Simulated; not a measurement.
# BN with one N vacancy: a line through a two-coordinate scan, part 2 of 2

Aim: follow the energy of BN with one N vacancy (15 atoms in the cell, cell charge +3) along one coordinate, shift of N9 across the path, along [2 1 0], with the other held at path of N9 from its site (0) to the vacancy (1), 2.554 Å = −0.125.

DFT PBE, scalar-relativistic, plane waves, PAW. Earlier steps stand in the parts before.

**7. Changed: ecutwfc 58.8 Ry, xc rpbe**

Contents of input.yaml:

```yaml
crystal:
  lattice:
    - [-1.2770455854, -2.2119078376, -4.2240394007]
    - [-1.2770455854, -2.2119078376, 4.2240394007]
    - [-2.5540911709, 4.423815675, 0.0]
  atoms:
    - { symbol: B, position: [0.666752699, 0.6665806343, 0.8333333333] }
    - { symbol: B, position: [0.666752699, 0.6665806343, 0.3333333333] }
    - { symbol: B, position: [0.166752699, 0.1665806343, 0.8333333333] }
    - { symbol: B, position: [0.166752699, 0.1665806343, 0.3333333333] }
    - { symbol: B, position: [0.0834193657, 0.583247301, 0.1666666667] }
    - { symbol: B, position: [0.0834193657, 0.583247301, 0.6666666667] }
    - { symbol: B, position: [0.5834193657, 0.083247301, 0.1666666667] }
    - { symbol: B, position: [0.5834193657, 0.083247301, 0.6666666667] }
    - { symbol: "N", position: [0.8936392446, 0.5188113092, 0.2906126384] }
    - { symbol: "N", position: [0.3540806343, 0.979252699, 0.8333333333] }
    - { symbol: "N", position: [0.3540806343, 0.979252699, 0.3333333333] }
    - { symbol: "N", position: [0.270747301, 0.3959193657, 0.1666666667] }
    - { symbol: "N", position: [0.270747301, 0.3959193657, 0.6666666667] }
    - { symbol: "N", position: [0.770747301, 0.8959193657, 0.1666666667] }
    - { symbol: "N", position: [0.770747301, 0.8959193657, 0.6666666667] }
total_charge: 3
basis:
  ecutwfc: "58.8 Ry"
kpoints:
  mp_grid: { grid: [6, 6, 6] }
hamiltonian:
  xc: rpbe
  pseudopotentials: { kind: paw, paw: { folder: soft_1 } }
scf:
  occupations: { method: gaussian, width: 0.05 }
output:
  forces: true
  eigenvalues: true
  stress: true
```

Run with:

```console
$ dft run input.yaml --threads 4 --pin off --max-ram 8192MiB --backend cpu --events-out ev --progress --plain --runs-dir out
```

Log, cut to the lines that bear on the results:

```text
Warning: RAYON_NUM_THREADS=4 ignored (pool sized by the plan → 4); use --threads N
[...]
Pseudopotentials: kind: paw
Pseudopotential: B, paw, valence charge 3, recommended cutoff 420 eV (normal), <dir>
Pseudopotential: N, paw, valence charge 5, recommended cutoff 420 eV (normal), <dir>
Functional definition: RPBE
[...]
Crystal: 15 atoms, lattice volume = 95.453 Å³
Basis set: ecut = 800.0147556320471 eV, 4909 PW (Γ), exchange–correlation on 96×96×96 points (8 copies of the dense FFT grid, shifted against one another)
Bands: 43, of which v1, the nominal top of the filled ones, is band 28 counted from 1 (27 counted from 0)
Symmetry: 1 space group operations
Space group: P1 (ITA 1), of the structure as read, at distance tolerance 4.6e-5 Å
k-points: 112 of 216 (time reversal used)
[...]
SCF converged after 9 iterations
Free energy (F): -3994.691732 eV
[...]
E sigma→0 (E₀):  -3994.689325 eV
Entropy (-TS):   -0.004814 eV (-0.321 meV/atom)
Fermi energy:    9.137490 eV
[...]
--- Forces (eV/Å), atoms counted from 1 ---
  atom   1  B     -0.19509565    -0.04196539     4.13325921
  atom   2  B      0.19281325    -1.20083024     0.04295678
  atom   3  B     -0.07275364     0.00618113    -0.39901519
  atom   4  B      0.36901142     0.32139817    -0.16556388
  atom   5  B     -2.91706405    -8.99382632    -7.12223666
  atom   6  B     -0.71448619    -3.84255228    -1.83058001
  atom   7  B      0.99672601    -0.44495008    -0.86201936
  atom   8  B      3.38640330     1.71871014    -1.33764542
[...]
--- Stress (GPa, compression-positive) ---
       23.522494      -0.835753       0.925965
       -0.835758      43.609581       7.304415
        0.925959       7.304407      26.640570
  P = ⅓ Tr σ = 31.2575 GPa (312.575 kbar)
--- Band table (eV; the first three rows and the last of 112) ---
[...]
```

Wall time 15 s (4 threads of Intel Xeon 6975P-C (Granite Rapids), shared host); peak memory 1.2 GiB.

| run | ending | energy change | pressure (GPa) | gap (eV) | force (eV/Å) | cycles | time |
| --- | --- | --- | --- | --- | --- | --- | --- |
| step 6 | converged | - | 26.1 | 0.00 | 16.90 | 9 | 11 s |
| variant | converged | not comparable | 31.3 | 0.00 | 17.08 | 9 | 15 s |

A change of functional puts the total energy on another scale; the pressure goes from 26.1 to 31.3 GPa and the largest force goes from 16.90 to 17.08 eV/Å. The cutoff changed too.

**8. Point (−0.125, 0.000 Å)**

Contents of input.yaml:

```yaml
crystal:
  lattice:
    - [-1.2770455854, -2.2119078376, -4.2240394007]
    - [-1.2770455854, -2.2119078376, 4.2240394007]
    - [-2.5540911709, 4.423815675, 0.0]
  atoms:
    - { symbol: B, position: [0.666752699, 0.6665806343, 0.8333333333] }
    - { symbol: B, position: [0.666752699, 0.6665806343, 0.3333333333] }
    - { symbol: B, position: [0.166752699, 0.1665806343, 0.8333333333] }
    - { symbol: B, position: [0.166752699, 0.1665806343, 0.3333333333] }
    - { symbol: B, position: [0.0834193657, 0.583247301, 0.1666666667] }
    - { symbol: B, position: [0.0834193657, 0.583247301, 0.6666666667] }
    - { symbol: B, position: [0.5834193657, 0.083247301, 0.1666666667] }
    - { symbol: B, position: [0.5834193657, 0.083247301, 0.6666666667] }
    - { symbol: "N", position: [0.8540806343, 0.479252699, 0.2708333333] }
    - { symbol: "N", position: [0.3540806343, 0.979252699, 0.8333333333] }
    - { symbol: "N", position: [0.3540806343, 0.979252699, 0.3333333333] }
    - { symbol: "N", position: [0.270747301, 0.3959193657, 0.1666666667] }
    - { symbol: "N", position: [0.270747301, 0.3959193657, 0.6666666667] }
    - { symbol: "N", position: [0.770747301, 0.8959193657, 0.1666666667] }
    - { symbol: "N", position: [0.770747301, 0.8959193657, 0.6666666667] }
total_charge: 3
basis:
  ecutwfc: 420
kpoints:
  mp_grid: { grid: [6, 6, 6] }
hamiltonian:
  xc: pbe
  pseudopotentials: { kind: paw, paw: { folder: soft_1 } }
scf:
  occupations: { method: gaussian, width: 0.05 }
output:
  forces: true
  stress: true
  eigenvalues: true
  write_density: true
  write_potential: true
  elf: true
  volumetric_format: npy
```

Run with:

```console
$ dft run input.yaml --threads 4 --pin off --max-ram 8192MiB --backend cpu --events-out ev --progress --plain --runs-dir out
```

Log, cut to the lines that bear on the results:

```text
[...]
SCF converged after 9 iterations
Free energy (F): -3976.877327 eV
[...]
E sigma→0 (E₀):  -3976.874494 eV
Entropy (-TS):   -0.005665 eV (-0.378 meV/atom)
Fermi energy:    8.975200 eV
[...]
--- Forces (eV/Å), atoms counted from 1 ---
  atom   1  B     -0.36834472    -0.00092052     4.18728740
  atom   2  B      0.62832517    -1.10767686    -0.02199937
  atom   3  B     -0.18969779     0.02999234    -0.39889076
  atom   4  B      0.32327136     0.20895513    -0.15047371
  atom   5  B     -3.50463854    -3.58672517    -4.18995021
  atom   6  B     -0.95637097    -3.71526239    -1.82449121
  atom   7  B      0.70092222    -0.57404091    -0.50921809
  atom   8  B      3.51315520     1.88404455    -1.40366480
[...]
--- Stress (GPa, compression-positive) ---
       19.579141       0.819020       1.643717
        0.819016      28.481194       3.236564
        1.643709       3.236563      19.828481
  P = ⅓ Tr σ = 22.6296 GPa (226.296 kbar)
--- Band table (eV; the first three rows and the last of 112) ---
[...]
```

It took 10 s on 4 threads of Intel Xeon 6975P-C (Granite Rapids), shared host; peak memory 0.67 GiB.

**9. Grid point (−0.125, 0.175 Å)**

Changes to input.yaml since step 8:

```diff
@@ -14,3 +14,3 @@
     - { symbol: B, position: [0.5834193657, 0.083247301, 0.6666666667] }
-    - { symbol: "N", position: [0.8540806343, 0.479252699, 0.2708333333] }
+    - { symbol: "N", position: [0.8145220241, 0.4396940888, 0.2510540282] }
     - { symbol: "N", position: [0.3540806343, 0.979252699, 0.8333333333] }
```

Run with:

```console
$ dft run input.yaml --threads 4 --pin off --max-ram 8192MiB --backend cpu --events-out ev --progress --plain --runs-dir out
```

Log, cut to the lines that bear on the results:

```text
[...]
SCF converged after 9 iterations
Free energy (F): -3976.999443 eV
[...]
E sigma→0 (E₀):  -3976.996587 eV
Entropy (-TS):   -0.005713 eV (-0.381 meV/atom)
Fermi energy:    8.993003 eV
[...]
--- Forces (eV/Å), atoms counted from 1 ---
  atom   1  B     -0.44323517     0.03512138     4.07111246
  atom   2  B      1.07142648    -0.95377531     0.06562184
  atom   3  B     -0.26466726     0.09418574    -0.30507810
  atom   4  B      0.27653212     0.06562719    -0.04278486
  atom   5  B     -2.77451473    -0.16479290    -2.59626079
  atom   6  B     -1.18566011    -3.14143517    -1.88145418
  atom   7  B      2.11083025     0.95477741    -1.19420399
  atom   8  B      3.42357793     1.83401108    -1.45918540
[...]
--- Stress (GPa, compression-positive) ---
       23.357247       2.325131       0.093016
        2.325129      23.891764      -0.797187
        0.093011      -0.797185      18.908630
  P = ⅓ Tr σ = 22.0525 GPa (220.525 kbar)
--- Band table (eV; the first three rows and the last of 112) ---
[...]
```

Wall time 8.8 s (4 threads of Intel Xeon 6975P-C (Granite Rapids), shared host); peak memory 0.68 GiB.

**10. Point (−0.125, 0.350 Å)**

Changes to input.yaml since step 9:

```diff
@@ -14,3 +14,3 @@
     - { symbol: B, position: [0.5834193657, 0.083247301, 0.6666666667] }
-    - { symbol: "N", position: [0.8145220241, 0.4396940888, 0.2510540282] }
+    - { symbol: "N", position: [0.7749634139, 0.4001354785, 0.2312747231] }
     - { symbol: "N", position: [0.3540806343, 0.979252699, 0.8333333333] }
@@ -35,5 +35 @@
   eigenvalues: true
-  write_density: true
-  write_potential: true
-  elf: true
-  volumetric_format: npy
```

Run with:

```console
$ dft run input.yaml --threads 4 --pin off --max-ram 8192MiB --backend cpu --events-out ev --progress --plain --runs-dir out
```

Log, cut to the lines that bear on the results:

```text
Warning: RAYON_NUM_THREADS=4 ignored (pool sized by the plan → 4); use --threads N
[...]
[... 4 set-up lines as earlier in the session ...]
[...]
Crystal: 15 atoms, lattice volume = 95.453 Å³
Basis set: ecut = 420 eV, 1881 PW (Γ), exchange–correlation on 72×72×72 points (8 copies of the dense FFT grid, shifted against one another)
Bands: 43, of which v1, the nominal top of the filled ones, is band 28 counted from 1 (27 counted from 0)
[... 2 set-up lines as earlier in the session ...]
k-points: 112 of 216 (time reversal used)
[...]
SCF iter   1: F=—  HF=-3989.962058 eV  |F-HF|=—  |Δ(HF+E_count)|=         —  Δρ=2.11e-1  dr2=5.04e1  ethr=3.10e-3  ⟨swp⟩=6.0  Hψ=19344  notcnv=0  defer=598
[...]
SCF converged after 10 iterations
Free energy (F): -3975.613909 eV
[...]
E sigma→0 (E₀):  -3975.611459 eV
Entropy (-TS):   -0.004901 eV (-0.327 meV/atom)
Fermi energy:    9.090186 eV
[...]
--- Forces (eV/Å), atoms counted from 1 ---
  atom   1  B     -0.44350466     0.02673412     3.89717526
  atom   2  B      1.43859905    -0.73269576     0.35048719
  atom   3  B     -0.22292950     0.16587773    -0.06492383
  atom   4  B      0.21266658    -0.06938207     0.09709517
  atom   5  B     -1.71521370     1.35293414    -2.01391871
  atom   6  B     -1.44432804    -2.16448159    -2.14717417
  atom   7  B      6.23968806     5.78360579    -4.14549129
  atom   8  B      3.24713084     1.54707702    -1.52727612
[...]
--- Stress (GPa, compression-positive) ---
       29.484210       5.773741      -3.276598
        5.773747      27.345681      -6.425958
       -3.276601      -6.425958      19.941768
  P = ⅓ Tr σ = 25.5906 GPa (255.906 kbar)
--- Band table (eV; the first three rows and the last of 112) ---
[...]
```

Wall time 9.4 s (4 threads of Intel Xeon 6975P-C (Granite Rapids), shared host); peak memory 0.66 GiB.

**11. Grid point (−0.125, 0.525 Å)**

Changes to input.yaml since step 10:

```diff
@@ -14,3 +14,3 @@
     - { symbol: B, position: [0.5834193657, 0.083247301, 0.6666666667] }
-    - { symbol: "N", position: [0.7749634139, 0.4001354785, 0.2312747231] }
+    - { symbol: "N", position: [0.7354048037, 0.3605768683, 0.211495418] }
     - { symbol: "N", position: [0.3540806343, 0.979252699, 0.8333333333] }
@@ -35 +35,5 @@
   eigenvalues: true
+  write_density: true
+  write_potential: true
+  elf: true
+  volumetric_format: npy
```

Run with:

```console
$ dft run input.yaml --threads 4 --pin off --max-ram 8192MiB --backend cpu --events-out ev --progress --plain --runs-dir out
```

Log, cut to the lines that bear on the results:

```text
[...]
SCF converged after 10 iterations
Free energy (F): -3972.051885 eV
[...]
E sigma→0 (E₀):  -3972.049910 eV
Entropy (-TS):   -0.003949 eV (-0.263 meV/atom)
Fermi energy:    9.233914 eV
[...]
--- Forces (eV/Å), atoms counted from 1 ---
  atom   1  B     -0.42625581    -0.08828099     3.65161272
  atom   2  B      1.71611390    -0.46556685     0.86384855
  atom   3  B     -0.02952047     0.24465189     0.43271266
  atom   4  B      0.21864964    -0.14419401     0.25601260
  atom   5  B     -0.84319850     1.42047564    -2.00383200
  atom   6  B     -1.73560382    -0.84722589    -2.56100661
  atom   7  B     14.49560528    16.67716927   -12.21388311
  atom   8  B      2.97429794     0.99627048    -1.64153446
[...]
--- Stress (GPa, compression-positive) ---
       37.742667      13.368884      -9.352203
       13.368880      40.979141     -16.227157
       -9.352208     -16.227161      25.811828
  P = ⅓ Tr σ = 34.8445 GPa (348.445 kbar)
--- Band table (eV; the first three rows and the last of 112) ---
[...]
```

Run time: 10 s. Hardware: 4 threads of Intel Xeon 6975P-C (Granite Rapids), shared host; peak memory 0.67 GiB.

**12. The run at (−0.125, 0.700 Å)**

Changes to input.yaml since step 11:

```diff
@@ -14,3 +14,3 @@
     - { symbol: B, position: [0.5834193657, 0.083247301, 0.6666666667] }
-    - { symbol: "N", position: [0.7354048037, 0.3605768683, 0.211495418] }
+    - { symbol: "N", position: [0.6958461934, 0.3210182581, 0.1917161129] }
     - { symbol: "N", position: [0.3540806343, 0.979252699, 0.8333333333] }
```

Run with:

```console
$ dft run input.yaml --threads 4 --pin off --max-ram 8192MiB --backend cpu --events-out ev --progress --plain --runs-dir out
```

Log, cut to the lines that bear on the results:

```text
[...]
SCF converged after 10 iterations
Free energy (F): -3965.103202 eV
[...]
E sigma→0 (E₀):  -3965.101672 eV
Entropy (-TS):   -0.003060 eV (-0.204 meV/atom)
Fermi energy:    9.404378 eV
[...]
--- Forces (eV/Å), atoms counted from 1 ---
  atom   1  B     -0.40303465    -0.22992956     3.40155726
  atom   2  B      1.84861641    -0.25783932     1.56986929
  atom   3  B      0.23603834     0.33407566     1.17883849
  atom   4  B      0.29597678    -0.15800495     0.45094311
  atom   5  B     -0.44726392     0.63675773    -2.15856521
  atom   6  B     -1.99103581     0.42431340    -2.94972751
  atom   7  B     28.89155315    38.74176866   -31.40912150
  atom   8  B      2.67933044     0.31431300    -1.78363662
[...]
--- Stress (GPa, compression-positive) ---
       47.115643      26.208647     -20.754968
       26.208649      66.804130     -35.820241
      -20.754970     -35.820246      42.542346
  P = ⅓ Tr σ = 52.1540 GPa (521.540 kbar)
--- Band table (eV; the first three rows and the last of 112) ---
[...]
```

Wall time 11 s (4 threads of Intel Xeon 6975P-C (Granite Rapids), shared host); peak memory 0.67 GiB.

**13. Variant: pseudopotentials.kind nc, pseudopotentials.accuracy standard, dispersion d3bj, folder left out**

Changes to input.yaml since step 12:

```diff
@@ -28,3 +28,4 @@
   xc: pbe
-  pseudopotentials: { kind: paw, paw: { folder: soft_1 } }
+  pseudopotentials: { kind: nc, accuracy: standard }
+  dispersion: d3bj
 scf:
@@ -33,7 +34,3 @@
   forces: true
+  eigenvalues: true
   stress: true
-  eigenvalues: true
-  write_density: true
-  write_potential: true
-  elf: true
-  volumetric_format: npy
```

Run with:

```console
$ dft run input.yaml --threads 4 --pin off --max-ram 8192MiB --backend cpu --events-out ev --progress --plain --runs-dir out
```

Log, cut to the lines that bear on the results:

```text
Warning: basis.ecutwfc = 420 eV is below the records' recommended 1142.878222 eV, and the density's cutoff is lower with it unless basis.ecutrho_ratio is high enough to keep the records' density cutoff: compare with a run at a higher cutoff
Warning: RAYON_NUM_THREADS=4 ignored (pool sized by the plan → 4); use --threads N
[...]
Pseudopotentials: kind: nc
Pseudopotential: B, nc, valence charge 3, recommended cutoff 1034.032677 eV (normal), B.nc.paw (PseudoDojo's, or run here from an input of PseudoDojo's; its table is named by hamiltonian.pseudopotentials.accuracy)
Pseudopotential: N, nc, valence charge 5, recommended cutoff 1142.878222 eV (normal), N.nc.paw (PseudoDojo's, or run here from an input of PseudoDojo's; its table is named by hamiltonian.pseudopotentials.accuracy)
[... 1 set-up line as earlier in the session ...]
[...]
Crystal: 15 atoms, lattice volume = 95.453 Å³
Basis set: ecut = 420 eV, 1881 PW (Γ), exchange–correlation on 72×72×72 points (8 copies of the dense FFT grid, shifted against one another)
Bands: 43, of which v1, the nominal top of the filled ones, is band 28 counted from 1 (27 counted from 0)
[... 1 set-up line as earlier in the session ...]
[...]
WARN: dispersion: an atom stands within reach of a switch of its C6 between two reference coordination numbers of its element: through that C6 alone, e_disp changes by 0.025 eV or more while the distances to its neighbours run over a stretch of 0.05 Å that contains this geometry (sites [...]
SCF converged after 11 iterations
Free energy (F): -2620.197655 eV
[...]
E sigma→0 (E₀):  -2620.196222 eV
Entropy (-TS):   -0.002866 eV (-0.191 meV/atom)
Fermi energy:    9.740199 eV
[...]
--- Forces (eV/Å), atoms counted from 1 ---
  atom   1  B     -0.40096129    -0.24150559     2.93081480
  atom   2  B      1.71724881    -0.28210508     1.39896795
  atom   3  B      0.23476932     0.33445087     1.23882477
  atom   4  B      0.30397059    -0.17538755     0.49878821
  atom   5  B     -0.18013502     0.69910216    -1.92126355
  atom   6  B     -1.74156767     0.71436701    -2.70584623
  atom   7  B     30.08355752    40.58975820   -32.89971018
  atom   8  B      2.35031977     0.10432540    -1.67720853
[...]
--- Stress (GPa, compression-positive) ---
       56.280378      27.490523     -22.651310
       27.490523      76.560127     -37.669211
      -22.651310     -37.669211      52.575948
  P = ⅓ Tr σ = 61.8055 GPa (618.055 kbar)
--- Band table (eV; the first three rows and the last of 112) ---
[...]
```

Wall time 7.6 s (4 threads of Intel Xeon 6975P-C (Granite Rapids), shared host); peak memory 0.54 GiB.

| run | ending | energy change | pressure (GPa) | gap (eV) | force (eV/Å) | cycles | time |
| --- | --- | --- | --- | --- | --- | --- | --- |
| step 12 | converged | - | 52.2 | 0.00 | 63.28 | 10 | 11 s |
| variant | converged | not comparable | 61.8 | 0.00 | 65.93 | 11 | 7.6 s |

After a change of potentials the difference of the totals has no physical meaning; the pressure goes from 52.2 to 61.8 GPa and the largest force goes from 63.28 to 65.93 eV/Å. The dispersion term changed too. The cutoff is far under what these potentials recommend, so these values carry a basis error that can be large.

**14. The line in numbers**

What follows sums up all 2 parts.

```
shift of N9 across the path, along [2 1 0] (Å)  step  energy (eV)  slope (eV per Å)  largest force on an atom (eV/Å)
                                        −0.700     3          7.0                −9                             32.7
                                        −0.525     4          5.2               −12                             30.8
                                        −0.350     5          3.1               −12                             24.6
                                        −0.175     6          1.3                −9                             16.9
                                         0.000     8         0.12                −4                              9.4
                                         0.175     9          0.0                 3                              5.7
                                         0.350    10          1.4                13                             14.1
                                         0.525    11          4.9                29                             31.3
                                         0.700    12         11.9                53                             63.3
```

Energies count from the lowest point of the line. Slopes come from the forces (and the stress, where the cell changes), not from differences of energies.

| run | outcome |
| --- | --- |
| step 7, run with ecutwfc 58.8 Ry, xc rpbe (against step 6) | converged; the pressure goes from 26.1 to 31.3 GPa; the largest force goes from 16.90 to 17.08 eV/Å |
| step 13, run with pseudopotentials.kind nc, pseudopotentials.accuracy standard, dispersion d3bj, folder left out (against step 12) | converged; the pressure goes from 52.2 to 61.8 GPa; the largest force goes from 63.28 to 65.93 eV/Å |

In words: The lowest point of the line is at 0.175 Å. A fit to energies and slopes at the lowest point and its two neighbours puts the minimum at 0.1067 Å, with a curvature of about 43 eV per Å². The highest point computed, at 0.700 Å, lies 11.9 eV above the lowest. This is one cut through a surface in two coordinates; the map's lowest point lies off it. The cell is charged and small, and no correction for images or background is made. The gap on the mesh closes on part of the grid. Spin polarisation is off in the runs that give these values; a magnetic solution could lie lower. Where forces pass 15 eV/Å atoms stand far too close, the PAW spheres overlap strongly and those numbers are rough.

These are semilocal Kohn-Sham gaps, which aren't the measured quantity. Such gaps usually fall short of the measured ones.
